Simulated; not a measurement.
Debugging an equation of state with a fit of SnTe3, space group Fm-3m (unnamed code's Python interface).

The script, `snte3_eos.py`:
```python
"""Bulk modulus of SnTe3 from an E(V) curve."""

import warnings

import dft as az
from ase.eos import EquationOfState
from ase.units import GPa
import numpy as np

VECTORS = np.array([
    [0.0, 3.86122, 3.86122],
    [3.86122, 0.0, 3.86122],
    [3.86122, 3.86122, 0.0],
])
SITES = [
    ("Sn", (0.0, 0.0, 0.0)),
    ("Te", (0.25, 0.25, 0.25)),
    ("Te", (0.75, 0.75, 0.75)),
    ("Te", (0.5, 0.5, 0.5)),
]


def build(cell):
    crystal = az.Crystal(lattice=az.Lattice.of(cell))
    for symbol, position in SITES:
        crystal = crystal.atom(symbol, position)
    return crystal

warnings.simplefilter("ignore", az.DeckWarning)

# scale the volume, keep shape and fractions
volumes, energies = [], []
for scale in np.linspace(0.9, 1.1, 9):
    cell = VECTORS * scale ** (1 / 3)
    calc = (
        build(cell).calculation()
        .basis(38 * az.Ry)
        .functional("pbe")
        .occupations("fixed")
        .kpoints(4, 4, 4)
    )
    data = calc.run(threads=1).report
    volumes.append(abs(np.linalg.det(cell)) / len(SITES))
    energies.append(data["free_energy_ev"] / len(SITES))
    print(f"V = {volumes[-1]:8.4f} A^3/atom  F = {energies[-1]:.5f} eV/atom")

eos = EquationOfState(volumes, energies, eos="vinet")
v0, e0, bulk = eos.fit()
print(f"V0 = {v0:.4f} A^3/atom, E0 = {e0:.5f} eV/atom, B = {bulk / GPa:.1f} GPa")
eos.plot("eos.png")
```

Running `python snte3_eos.py` prints:
```text
RunWarning: iter 1: σ=0 fill of 31 bands saw a band overlap (occupied 13.0936 eV > unoccupied 10.5027 eV) — on an unconverged iterate often a transient of an unconverged empty band; one that stands [...]
RunWarning: a fill by count may have filled part of one level: at k-index 2 the highest filled band, 13.117730 eV, and the lowest empty band, 13.117730 eV, stand 1.091e-12 eV apart, within the [...]
RunWarning: the bands overlap at the fill by count (31 filled at each k-point of a channel): the highest filled level, 13.117730 eV at k-index 2, stands 2.6228 eV over the lowest empty one, 10.494953 [...]
V =  25.9052 A^3/atom  F = -6740.61451 eV/atom
V =  26.6247 A^3/atom  F = -6740.64782 eV/atom
V =  27.3443 A^3/atom  F = -6740.67187 eV/atom
V =  28.0639 A^3/atom  F = -6740.68790 eV/atom
V =  28.7835 A^3/atom  F = -6740.69699 eV/atom
V =  29.5031 A^3/atom  F = -6740.70006 eV/atom
V =  30.2227 A^3/atom  F = -6740.69792 eV/atom
V =  30.9423 A^3/atom  F = -6740.69127 eV/atom
V =  31.6619 A^3/atom  F = -6740.68142 eV/atom
V0 = 29.5563 A^3/atom, E0 = -6740.69999 eV/atom, B = 46.2 GPa
```
(Warnings from the package without file and line, shortened, repeats left out.)

The script ran to its end, but the result can't be trusted. Why?

The fault: fixed occupations, though the bands overlap at this level of theory. The change:

```diff
--- before
+++ after
@@ -38,3 +38,3 @@
         .functional("pbe")
-        .occupations("fixed")
+        .occupations("fermi_dirac", width=0.05)
         .kpoints(4, 4, 4)
```

The mended script runs so:

Running `python snte3_eos.py` prints:
```text
V =  25.9052 A^3/atom  F = -6740.80119 eV/atom
V =  26.6247 A^3/atom  F = -6740.82887 eV/atom
V =  27.3443 A^3/atom  F = -6740.84773 eV/atom
V =  28.0639 A^3/atom  F = -6740.85902 eV/atom
V =  28.7835 A^3/atom  F = -6740.86376 eV/atom
V =  29.5031 A^3/atom  F = -6740.86282 eV/atom
V =  30.2227 A^3/atom  F = -6740.85694 eV/atom
V =  30.9423 A^3/atom  F = -6740.84678 eV/atom
V =  31.6619 A^3/atom  F = -6740.83289 eV/atom
V0 = 29.0103 A^3/atom, E0 = -6740.86405 eV/atom, B = 48.8 GPa
```

Caveats:
- Absolute energies stand on the zero of these potentials, so only differences at equal settings mean something.
- The mesh is modest for a metal, so energies can be off by several to tens of meV an atom and pressures by half a GPa or more; differences at equal mesh fare better.
- This cell is a computed structure, which may not be the phase found in nature.
- Wall time of the script: 13 s on 1 thread of Intel(R) Xeon(R) Platinum 8488C (Sapphire Rapids), on a shared host, peak memory 0.49 GiB.
